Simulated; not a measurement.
# CH₄BFSSi: one molecule under many settings

How do the results and run time of CH₄BFSSi respond when the settings are drawn wide?

Method: the settings change from run to run; program: unnamed code, Gaussian basis.

**1. The geometry**

The structure was relaxed beforehand with PBE0-D4 in a triple-zeta def2 set.

SMILES `FB1CS[SiH2]1`, 9 atoms, charge 0, spin multiplicity 1.

Atoms are counted from 1 here; the program's logs count them from 0.

Bond lengths: F1–B2 1.325 Å, B2–C3 1.564 Å, B2–Si5 1.988 Å, C3–S4 1.859 Å, C3–H6 1.090 Å, C3–H7 1.087 Å, S4–Si5 2.184 Å, Si5–H8 1.487 Å, Si5–H9 1.484 Å. Angles: F1–B2–C3 124.0°, F1–B2–Si5 130.3°, C3–B2–Si5 100.6°, B2–C3–S4 83.4°, B2–C3–H6 117.1°, B2–C3–H7 120.2°, S4–C3–H6 110.6°, S4–C3–H7 110.1°, H6–C3–H7 111.5°, C3–S4–Si5 85.1°, B2–Si5–S4 66.3°, B2–Si5–H8 122.3°, B2–Si5–H9 123.8°, S4–Si5–H8 112.5°, S4–Si5–H9 112.3°, H8–Si5–H9 110.0°.

**2. revPBE/def2-mTZVPP**

This run has atoms shaken by 0.03 Å.

in.yaml reads:

```yaml
crystal:
  periodic: [false, false, false]
  atoms:
    - {symbol: F, position_ang: [1.547333, -1.365417, 0.862083]}
    - {symbol: B, position_ang: [0.579817, -0.740959, 0.124156]}
    - {symbol: C, position_ang: [0.902418, 0.397366, -0.926856]}
    - {symbol: S, position_ang: [0.106234, 1.420647, 0.258710]}
    - {symbol: Si, position_ang: [-1.223834, -0.257805, 0.711771]}
    - {symbol: H, position_ang: [1.934718, 0.680184, -1.016184]}
    - {symbol: H, position_ang: [0.427760, 0.298035, -1.892444]}
    - {symbol: H, position_ang: [-2.429625, -0.339578, -0.238914]}
    - {symbol: H, position_ang: [-1.746986, -0.256106, 2.044571]}
basis:
  gaussian: {orbitals: def2-mTZVPP}
hamiltonian: {xc: {name: revPBE}}
output: {forces: true}
```

Launch:

```bash
> dft run in.yaml --threads 4 --pin off --events-out ev --progress --plain --max-ram 10444MiB
```

Standard output, shortened:

```text
Functional definition: revPBE
  name "revPBE"
  cite "Zhang & Yang, Phys. Rev. Lett. 80, 890 (1998) doi:10.1103/PhysRevLett.80.890"
  cite "Perdew, Burke & Ernzerhof, Phys. Rev. Lett. 77, 3865 (1996) doi:10.1103/PhysRevLett.77.3865"
[...]
1234 factors; their error is unknown
[...]
mean field -23206.52270955 eV, -852.8239796299 hartree, gradient 5.2e-5 eV, S^2 0.000000; 0 other end points of the search recorded, 0 dependent functions left out
[...]
reference -23206.52276202 eV, -852.8239815582 hartree; 27, 27 occupied and 109, 109 virtual orbitals, 1234 factors
Total energy: -23206.52276202 eV, -852.8239815582 hartree
Atom 0 at     1.547333    -1.365417     0.862083 Å, force    -0.342005     0.100083    -0.371375 eV/Å
Atom 1 at     0.579817    -0.740959     0.124156 Å, force     1.306483    -0.518212     0.650075 eV/Å
Atom 2 at     0.902418     0.397366    -0.926856 Å, force     0.458314    -1.852674    -0.969256 eV/Å
Atom 3 at     0.106234     1.420647     0.258710 Å, force    -1.048753     2.088977     1.436228 eV/Å
Atom 4 at    -1.223834    -0.257805     0.711771 Å, force    -1.116919    -0.314379    -1.535315 eV/Å
Atom 5 at     1.934718     0.680184    -1.016184 Å, force     0.875620     0.079457    -0.178341 eV/Å
Atom 6 at     0.427760     0.298035    -1.892444 Å, force    -0.344101     0.327874    -0.558331 eV/Å
Atom 7 at    -2.429625    -0.339578    -0.238914 Å, force     0.466217     0.071523     0.298288 eV/Å
Atom 8 at    -1.746986    -0.256106     2.044571 Å, force    -0.254855     0.017350     1.228026 eV/Å
Dipole moment:    -0.183516     0.021367    -0.187986 e Å
```

Wall time 1.2 s (4 threads of Arm Neoverse V2, shared host).

Largest force 2.743 eV/Å, dipole 1.27 D.

**3. B3LYP5/cc-pVDZ**

Options: a grid of angular degree 11.

in.yaml reads:

```yaml
crystal:
  periodic: [false, false, false]
  atoms:
    - {symbol: F, position_ang: [1.557478, -1.359347, 0.855051]}
    - {symbol: B, position_ang: [0.616442, -0.724397, 0.170830]}
    - {symbol: C, position_ang: [0.909037, 0.360409, -0.916709]}
    - {symbol: S, position_ang: [0.040012, 1.487729, 0.279786]}
    - {symbol: Si, position_ang: [-1.239925, -0.234828, 0.685819]}
    - {symbol: H, position_ang: [1.947952, 0.665220, -1.046420]}
    - {symbol: H, position_ang: [0.377609, 0.341174, -1.865056]}
    - {symbol: H, position_ang: [-2.380435, -0.333691, -0.263071]}
    - {symbol: H, position_ang: [-1.739471, -0.248569, 2.082770]}
basis:
  gaussian: {orbitals: cc-pVDZ, final_grid: {core_spheres: 5, valence_spheres: 4, degree: 11}}
hamiltonian: {xc: {name: B3LYP5}}
output: {forces: true}
```

The command is unchanged.

Standard output, shortened:

```text
Functional definition: B3LYP5
  name "B3LYP5"
  cite "Stephens, Devlin, Chabalowski & Frisch, J. Phys. Chem. 98, 11623 (1994) doi:10.1021/j100096a001"
  cite "Becke, Phys. Rev. A 38, 3098 (1988) doi:10.1103/PhysRevA.38.3098"
  cite "Lee, Yang & Parr, Phys. Rev. B 37, 785 (1988) doi:10.1103/PhysRevB.37.785"
  cite "Vosko, Wilk & Nusair, Can. J. Phys. 58, 1200 (1980) doi:10.1139/p80-159"
[...]
938 factors; integrals over basis functions are off by at most 1.3e-3 eV
[...]
mean field -23205.33918550 eV, -852.7804859234 hartree, gradient 2.2e-5 eV, S^2 0.000000; 0 other end points of the search recorded, 0 dependent functions left out
[...]
reference -23205.33934577 eV, -852.7804918133 hartree; 27, 27 occupied and 71, 71 virtual orbitals, 938 factors
Total energy: -23205.33934577 eV, -852.7804918133 hartree
Atom 0 at     1.557478    -1.359347     0.855051 Å, force     0.521462    -0.372234     0.388940 eV/Å
Atom 1 at     0.616442    -0.724397     0.170830 Å, force    -0.305357    -0.032246    -0.286001 eV/Å
Atom 2 at     0.909037     0.360409    -0.916709 Å, force     0.035298    -0.252683    -0.110851 eV/Å
Atom 3 at     0.040012     1.487729     0.279786 Å, force     0.120458     1.109180     0.208797 eV/Å
Atom 4 at    -1.239925    -0.234828     0.685819 Å, force    -0.280865    -0.515351     0.053164 eV/Å
Atom 5 at     1.947952     0.665220    -1.046420 Å, force     0.365680     0.070062    -0.047971 eV/Å
Atom 6 at     0.377609     0.341174    -1.865056 Å, force    -0.222863    -0.001916    -0.246012 eV/Å
Atom 7 at    -2.380435    -0.333691    -0.263071 Å, force    -0.151033    -0.015999    -0.136403 eV/Å
Atom 8 at    -1.739471    -0.248569     2.082770 Å, force    -0.082779     0.011186     0.176337 eV/Å
Dipole moment:    -0.153627    -0.071736    -0.209016 e Å
```

Wall time 0.75 s (4 threads of Arm Neoverse V2, shared host).

Largest force 1.135 eV/Å, dipole 1.29 D.

**4. SPW92/def2-SVP**

in.yaml, as its differences from that of step 3:

```diff
@@ -13,4 +13,4 @@
 basis:
-  gaussian: {orbitals: cc-pVDZ, final_grid: {core_spheres: 5, valence_spheres: 4, degree: 11}}
-hamiltonian: {xc: {name: B3LYP5}}
+  gaussian: {orbitals: def2-SVP}
+hamiltonian: {xc: {name: SPW92}}
 output: {forces: true}
```

Same command.

Standard output, shortened:

```text
Functional definition: SPW92
  name "SPW92"
  cite "Dirac, Proc. Camb. Phil. Soc. 26, 376 (1930) doi:10.1017/S0305004100016108"
  cite "Slater, Phys. Rev. 81, 385 (1951) doi:10.1103/PhysRev.81.385"
  cite "Perdew & Wang, Phys. Rev. B 45, 13244 (1992) doi:10.1103/PhysRevB.45.13244"
[...]
1093 factors; their error is unknown
[...]
mean field -23096.56544342 eV, -848.7831246313 hartree, gradient 4.4e-5 eV, S^2 0.000000; 0 other end points of the search recorded, 0 dependent functions left out
[...]
reference -23096.56547491 eV, -848.7831257887 hartree; 27, 27 occupied and 71, 71 virtual orbitals, 1093 factors
Total energy: -23096.56547491 eV, -848.7831257887 hartree
Atom 0 at     1.557478    -1.359347     0.855051 Å, force    -0.089655     0.036144    -0.047060 eV/Å
Atom 1 at     0.616442    -0.724397     0.170830 Å, force     0.058545     0.206084     0.083783 eV/Å
Atom 2 at     0.909037     0.360409    -0.916709 Å, force    -0.331972    -0.199956     0.595669 eV/Å
Atom 3 at     0.040012     1.487729     0.279786 Å, force     0.179104     0.082419     0.050704 eV/Å
Atom 4 at    -1.239925    -0.234828     0.685819 Å, force     0.267442    -0.280111    -0.093370 eV/Å
Atom 5 at     1.947952     0.665220    -1.046420 Å, force     0.659842     0.166080    -0.066051 eV/Å
Atom 6 at     0.377609     0.341174    -1.865056 Å, force    -0.334770    -0.039038    -0.632689 eV/Å
Atom 7 at    -2.380435    -0.333691    -0.263071 Å, force    -0.289852    -0.004413    -0.239802 eV/Å
Atom 8 at    -1.739471    -0.248569     2.082770 Å, force    -0.118685     0.032792     0.348816 eV/Å
Dipole moment:    -0.133211    -0.012949    -0.208132 e Å
```

It took 0.55 s on 4 threads of Arm Neoverse V2, shared host.

Largest force 0.717 eV/Å, dipole 1.19 D.

**5. B2PLYP/def2-SVPD**

Options: a grid of angular degree 23, high accuracy.

in.yaml, as its differences from that of step 4:

```diff
@@ -13,4 +13,5 @@
 basis:
-  gaussian: {orbitals: def2-SVP}
-hamiltonian: {xc: {name: SPW92}}
+  gaussian: {orbitals: def2-SVPD, final_grid: {core_spheres: 8, valence_spheres: 7, degree: 23}}
+hamiltonian: {xc: {name: B2PLYP}}
+accuracy: high
 output: {forces: true}
```

Launched as before.

Standard output, shortened:

```text
Functional definition: B2PLYP
  name "B2PLYP"
  cite "Grimme, J. Chem. Phys. 124, 034108 (2006) doi:10.1063/1.2148954"
  cite "Becke, Phys. Rev. A 38, 3098 (1988) doi:10.1103/PhysRevA.38.3098"
  cite "Lee, Yang & Parr, Phys. Rev. B 37, 785 (1988) doi:10.1103/PhysRevB.37.785"
[...]
2858 factors; integrals over basis functions are off by at most 3.8e-9 eV
[...]
mean field -23183.70551672 eV, -851.9854632596 hartree, gradient 8.6e-8 eV, S^2 0.000000; 0 other end points of the search recorded, 0 dependent functions left out
13 core orbitals not correlated: weight in the atoms' cores, before any rotation towards them, 1.000 or more for the frozen orbitals, at most 0.000 for the correlated occupied ones
reference -23183.70554575 eV, -851.9854643263 hartree; 14, 14 occupied and 119, 119 virtual orbitals, 2858 factors
second order -22.17872347 eV of doubles, -0.00000000 eV of singles
[...]
Total energy: -23189.69380109 eV, -852.2055286509 hartree
Atom 0 at     1.557478    -1.359347     0.855051 Å, force     0.414531    -0.270209     0.302993 eV/Å
Atom 1 at     0.616442    -0.724397     0.170830 Å, force    -0.304969    -0.011835    -0.288146 eV/Å
Atom 2 at     0.909037     0.360409    -0.916709 Å, force     0.146564    -0.230363    -0.115918 eV/Å
Atom 3 at     0.040012     1.487729     0.279786 Å, force     0.005424     0.833539     0.210682 eV/Å
Atom 4 at    -1.239925    -0.234828     0.685819 Å, force    -0.403298    -0.358689     0.142405 eV/Å
Atom 5 at     1.947952     0.665220    -1.046420 Å, force     0.209272     0.042276    -0.028459 eV/Å
Atom 6 at     0.377609     0.341174    -1.865056 Å, force    -0.100556    -0.009800    -0.219810 eV/Å
Atom 7 at    -2.380435    -0.333691    -0.263071 Å, force     0.018995     0.003529     0.004877 eV/Å
Atom 8 at    -1.739471    -0.248569     2.082770 Å, force     0.014038     0.001551    -0.008623 eV/Å
Dipole moment:    -0.202143    -0.062636    -0.226829 e Å
```

Run time: 9.5 s. Hardware: 4 threads of Arm Neoverse V2, shared host; peak memory 0.73 GiB.

Largest force 0.860 eV/Å, dipole 1.49 D.

**6. B2GP-PLYP/6-31++G****

in.yaml, as its differences from that of step 5:

```diff
@@ -13,5 +13,4 @@
 basis:
-  gaussian: {orbitals: def2-SVPD, final_grid: {core_spheres: 8, valence_spheres: 7, degree: 23}}
-hamiltonian: {xc: {name: B2PLYP}}
-accuracy: high
+  gaussian: {orbitals: "6-31++G**"}
+hamiltonian: {xc: {name: B2GP-PLYP}}
 output: {forces: true}
```

Same command.

Standard output, shortened:

```text
Functional definition: B2GP-PLYP
  name "B2GP-PLYP"
  cite "Karton, Tarnopolsky, Lamère, Schatz & Martin, J. Phys. Chem. A 112, 12868 (2008) doi:10.1021/jp801805p"
  cite "Becke, Phys. Rev. A 38, 3098 (1988) doi:10.1103/PhysRevA.38.3098"
  cite "Lee, Yang & Parr, Phys. Rev. B 37, 785 (1988) doi:10.1103/PhysRevB.37.785"
[...]
1095 factors; integrals over basis functions are off by at most 1.5e-3 eV
[...]
mean field -23186.98981024 eV, -852.1061588203 hartree, gradient 4.8e-6 eV, S^2 0.000000; 0 other end points of the search recorded, 0 dependent functions left out
13 core orbitals not correlated: weight in the atoms' cores, before any rotation towards them, 1.000 or more for the frozen orbitals, at most 0.000 for the correlated occupied ones
reference -23186.98997102 eV, -852.1061647286 hartree; 14, 14 occupied and 100, 100 virtual orbitals, 1095 factors
second order -19.51607517 eV of doubles, -0.00000000 eV of singles
[...]
Total energy: -23194.01575808 eV, -852.3643576409 hartree
Atom 0 at     1.557478    -1.359347     0.855051 Å, force     0.423423    -0.283993     0.325828 eV/Å
Atom 1 at     0.616442    -0.724397     0.170830 Å, force    -0.387087     0.090142    -0.386079 eV/Å
Atom 2 at     0.909037     0.360409    -0.916709 Å, force     0.144960    -0.063694    -0.172927 eV/Å
Atom 3 at     0.040012     1.487729     0.279786 Å, force    -0.091049     0.463433     0.157507 eV/Å
Atom 4 at    -1.239925    -0.234828     0.685819 Å, force    -0.299904    -0.098678     0.108663 eV/Å
Atom 5 at     1.947952     0.665220    -1.046420 Å, force    -0.074751    -0.063757    -0.013843 eV/Å
Atom 6 at     0.377609     0.341174    -1.865056 Å, force     0.057362    -0.028056     0.041598 eV/Å
Atom 7 at    -2.380435    -0.333691    -0.263071 Å, force     0.157242    -0.005955     0.110950 eV/Å
Atom 8 at    -1.739471    -0.248569     2.082770 Å, force     0.069804    -0.009443    -0.171696 eV/Å
Dipole moment:    -0.227951    -0.098597    -0.230289 e Å
```

Wall time 5.5 s (4 threads of Arm Neoverse V2, shared host).

Largest force 0.605 eV/Å, dipole 1.63 D.

**7. B2PLYP/cc-pVTZ-DK**

in.yaml, as its differences from that of step 6:

```diff
@@ -13,4 +13,3 @@
 basis:
-  gaussian: {orbitals: "6-31++G**"}
-hamiltonian: {xc: {name: B2GP-PLYP}}
-output: {forces: true}
+  gaussian: {orbitals: cc-pVTZ-DK}
+hamiltonian: {xc: {name: B2PLYP}}
```

The command is unchanged.

Standard output, shortened:

```text
Functional definition: B2PLYP
  name "B2PLYP"
  cite "Grimme, J. Chem. Phys. 124, 034108 (2006) doi:10.1063/1.2148954"
  cite "Becke, Phys. Rev. A 38, 3098 (1988) doi:10.1103/PhysRevA.38.3098"
  cite "Lee, Yang & Parr, Phys. Rev. B 37, 785 (1988) doi:10.1103/PhysRevB.37.785"
[...]
1250 factors; integrals over basis functions are off by at most 1.0e-3 eV
[...]
mean field -23244.18768800 eV, -854.2081420578 hartree, gradient 8.4e-6 eV, S^2 0.000000; 0 other end points of the search recorded, 0 dependent functions left out
13 core orbitals not correlated: weight in the atoms' cores, before any rotation towards them, 1.000 or more for the frozen orbitals, at most 0.000 for the correlated occupied ones
reference -23244.18784977 eV, -854.2081480026 hartree; 14, 14 occupied and 187, 187 virtual orbitals, 1250 factors
second order -26.85160544 eV of doubles, -0.00000000 eV of singles
Total energy: -23251.43778324 eV, -854.4745781434 hartree
Relativity: scalar
```

Wall time 3.8 s (4 threads of Arm Neoverse V2, shared host); peak memory 0.51 GiB.

**8. r2SCANh/STO-3G**

Options: high accuracy.

in.yaml, as its differences from that of step 7:

```diff
@@ -13,3 +13,4 @@
 basis:
-  gaussian: {orbitals: cc-pVTZ-DK}
-hamiltonian: {xc: {name: B2PLYP}}
+  gaussian: {orbitals: STO-3G}
+hamiltonian: {xc: {name: r2SCANh}}
+accuracy: high
```

Launched as before.

Standard output, shortened:

```text
Functional definition: r2SCANh
  name "r2SCANh"
  cite "Bursch, Neugebauer, Ehlert & Grimme, J. Chem. Phys. 156, 134105 (2022) doi:10.1063/5.0086040"
  cite "Furness, Kaplan, Ning, Perdew & Sun, J. Phys. Chem. Lett. 11, 8208 (2020) doi:10.1021/acs.jpclett.0c02405"
  cite "Furness, Kaplan, Ning, Perdew & Sun, J. Phys. Chem. Lett. 11, 9248 (2020) doi:10.1021/acs.jpclett.0c03077"
  parent r2scan
[...]
792 factors; integrals over basis functions are off by at most 2.2e-8 eV
[...]
mean field -22935.57846608 eV, -842.8669623351 hartree, gradient 4.7e-8 eV, S^2 0.000000; 0 other end points of the search recorded, 0 dependent functions left out
reference -22935.57846650 eV, -842.8669623505 hartree; 27, 27 occupied and 10, 10 virtual orbitals, 792 factors
Total energy: -22935.57846650 eV, -842.8669623505 hartree
```

Wall time 1.9 s (4 threads of Arm Neoverse V2, shared host).

**9. RPBE/def2-TZVPD**

Set apart from the defaults: unrestricted orbitals, atoms shaken by 0.15 Å, density fitting with cc-pVTZ-jkfit.

in.yaml reads:

```yaml
crystal:
  periodic: [false, false, false]
  atoms:
    - {symbol: F, position_ang: [1.448504, -1.111470, 0.857935]}
    - {symbol: B, position_ang: [0.524559, -0.737438, 0.124094]}
    - {symbol: C, position_ang: [0.781115, 0.262953, -1.137112]}
    - {symbol: S, position_ang: [0.138601, 1.492676, 0.264114]}
    - {symbol: Si, position_ang: [-1.035413, -0.399156, 0.666661]}
    - {symbol: H, position_ang: [1.965963, 0.705756, -1.260252]}
    - {symbol: H, position_ang: [0.549083, 0.384149, -1.904940]}
    - {symbol: H, position_ang: [-2.527875, -0.412556, -0.281499]}
    - {symbol: H, position_ang: [-1.619066, -0.130090, 2.145809]}
basis:
  gaussian: {orbitals: def2-TZVPD, fitting: {mean_field: cc-pVTZ-jkfit}}
magnetization: {spin_polarized: true, initial_magnetization: 0}
hamiltonian: {xc: {name: RPBE}}
```

The command is unchanged.

Standard output:

```text
Functional definition: RPBE
  name "RPBE"
  cite "Hammer, Hansen & Nørskov, Phys. Rev. B 59, 7413 (1999) doi:10.1103/PhysRevB.59.7413"
  cite "Perdew, Burke & Ernzerhof, Phys. Rev. Lett. 77, 3865 (1996) doi:10.1103/PhysRevLett.77.3865"
  parameter kappa = 0.804
  parameter beta = 0.06672455060314922
  exchange = rpbe_x(kappa = kappa, mu = beta*pi^2/3)
  correlation = pbe_c(beta = beta)
599 factors; integrals over basis functions are off by at most 8.3e-1 eV
mean field evaluation 1: about -23190.9787 eV, gradient 5.5e1 eV
mean field evaluation 2: about -23106.4512 eV, gradient 1.1e2 eV
mean field evaluation 4: about -23204.2778 eV, gradient 1.3e1 eV
mean field evaluation 8: about -23205.2418 eV, gradient 2.8e-1 eV
mean field evaluation 16: about -23205.2438 eV, gradient 3.9e-4 eV
mean field -23205.24382883 eV, -852.7769816305 hartree, gradient 5.1e-5 eV, S^2 0.000000; 0 other end points of the search recorded, 0 dependent functions left out
reference -23205.24388935 eV, -852.7769838543 hartree; 27, 27 occupied and 212, 212 virtual orbitals, 599 factors
Total energy: -23205.24388935 eV, -852.7769838543 hartree
```

Run time: 3.4 s. Hardware: 4 threads of Arm Neoverse V2, shared host.

⟨S²⟩ 0.000.

**10. B2GP-PLYP/def2-TZVPP**

in.yaml reads:

```yaml
crystal:
  periodic: [false, false, false]
  atoms:
    - {symbol: F, position_ang: [1.557478, -1.359347, 0.855051]}
    - {symbol: B, position_ang: [0.616442, -0.724397, 0.170830]}
    - {symbol: C, position_ang: [0.909037, 0.360409, -0.916709]}
    - {symbol: S, position_ang: [0.040012, 1.487729, 0.279786]}
    - {symbol: Si, position_ang: [-1.239925, -0.234828, 0.685819]}
    - {symbol: H, position_ang: [1.947952, 0.665220, -1.046420]}
    - {symbol: H, position_ang: [0.377609, 0.341174, -1.865056]}
    - {symbol: H, position_ang: [-2.380435, -0.333691, -0.263071]}
    - {symbol: H, position_ang: [-1.739471, -0.248569, 2.082770]}
basis:
  gaussian: {orbitals: def2-TZVPP}
hamiltonian: {xc: {name: B2GP-PLYP}}
output: {forces: true}
```

Launched as before.

Standard output, shortened:

```text
Functional definition: B2GP-PLYP
  name "B2GP-PLYP"
  cite "Karton, Tarnopolsky, Lamère, Schatz & Martin, J. Phys. Chem. A 112, 12868 (2008) doi:10.1021/jp801805p"
  cite "Becke, Phys. Rev. A 38, 3098 (1988) doi:10.1103/PhysRevA.38.3098"
  cite "Lee, Yang & Parr, Phys. Rev. B 37, 785 (1988) doi:10.1103/PhysRevB.37.785"
[...]
1387 factors; integrals over basis functions are off by at most 1.0e-3 eV
[...]
mean field -23190.12685886 eV, -852.2214432304 hartree, gradient 2.8e-6 eV, S^2 0.000000; 0 other end points of the search recorded, 0 dependent functions left out
13 core orbitals not correlated: weight in the atoms' cores, before any rotation towards them, 1.000 or more for the frozen orbitals, at most 0.000 for the correlated occupied ones
reference -23190.12698066 eV, -852.2214477065 hartree; 14, 14 occupied and 206, 206 virtual orbitals, 1387 factors
second order -25.35676998 eV of doubles, -0.00000000 eV of singles
[...]
Total energy: -23199.25541785 eV, -852.5569115859 hartree
Atom 0 at     1.557478    -1.359347     0.855051 Å, force     0.081282    -0.039479     0.055596 eV/Å
Atom 1 at     0.616442    -0.724397     0.170830 Å, force    -0.083382    -0.085371    -0.092290 eV/Å
Atom 2 at     0.909037     0.360409    -0.916709 Å, force     0.161692    -0.064553    -0.242324 eV/Å
Atom 3 at     0.040012     1.487729     0.279786 Å, force    -0.071521     0.285589     0.096280 eV/Å
Atom 4 at    -1.239925    -0.234828     0.685819 Å, force    -0.224283    -0.037996     0.070417 eV/Å
Atom 5 at     1.947952     0.665220    -1.046420 Å, force    -0.165298    -0.048605     0.018049 eV/Å
Atom 6 at     0.377609     0.341174    -1.865056 Å, force     0.086544    -0.000200     0.151182 eV/Å
Atom 7 at    -2.380435    -0.333691    -0.263071 Å, force     0.153962    -0.000258     0.133983 eV/Å
Atom 8 at    -1.739471    -0.248569     2.082770 Å, force     0.061005    -0.009126    -0.190894 eV/Å
Dipole moment:    -0.188145    -0.060665    -0.224123 e Å
```

Run time: 12 s. Hardware: 4 threads of Arm Neoverse V2, shared host; peak memory 0.76 GiB.

Largest force 0.310 eV/Å, dipole 1.44 D.

**11. The runs in one table**

```tsv
level	charge	multiplicity	geometry	functions	energy (eV)	time
revPBE/def2-mTZVPP	0	1	shaken	136	-23206.523	1.2 s
B3LYP5/cc-pVDZ	0	1	relaxed	98	-23205.339	0.75 s
SPW92/def2-SVP	0	1	relaxed	98	-23096.565	0.55 s
B2PLYP/def2-SVPD	0	1	relaxed	146	-23189.694	9.5 s
B2GP-PLYP/6-31++G**	0	1	relaxed	127	-23194.016	5.5 s
B2PLYP/cc-pVTZ-DK	0	1	relaxed	214	-23251.438	3.8 s
r2SCANh/STO-3G	0	1	relaxed	37	-22935.578	1.9 s
RPBE/def2-TZVPD	0	1	shaken	239	-23205.244	3.4 s
B2GP-PLYP/def2-TZVPP	0	1	relaxed	233	-23199.255	12 s
```

**12. Results**

```
                                         quantity                       value
                                             runs                           9
                                         quickest      SPW92/def2-SVP, 0.55 s
                                          slowest  B2GP-PLYP/def2-TZVPP, 12 s
spread of total energies, same state and geometry                    315.9 eV
                  dipole, same state and geometry              1.19 to 1.63 D
```

What this shows: Run time spans a factor of 21, from SPW92/def2-SVP to B2GP-PLYP/def2-TZVPP. The jobs differ in tasks and options as well as level. Total energies at one charge and spin differ by 316 eV between levels, so only differences within one level mean anything. Some of these runs are scalar-relativistic and others not, which shifts the totals of all-electron atoms past neon by several eV an atom and more; core potentials, where a basis has them, take the core out of the total altogether. At the PBE0-D4/def2-TZVP geometry and in the same state, the sound runs without point charges leave forces up to 1.14 eV/Å (B3LYP5/cc-pVDZ), against 2.7 eV/Å where the atoms were moved. At that geometry and state the dipole changes by 37 % between the lowest and highest value.
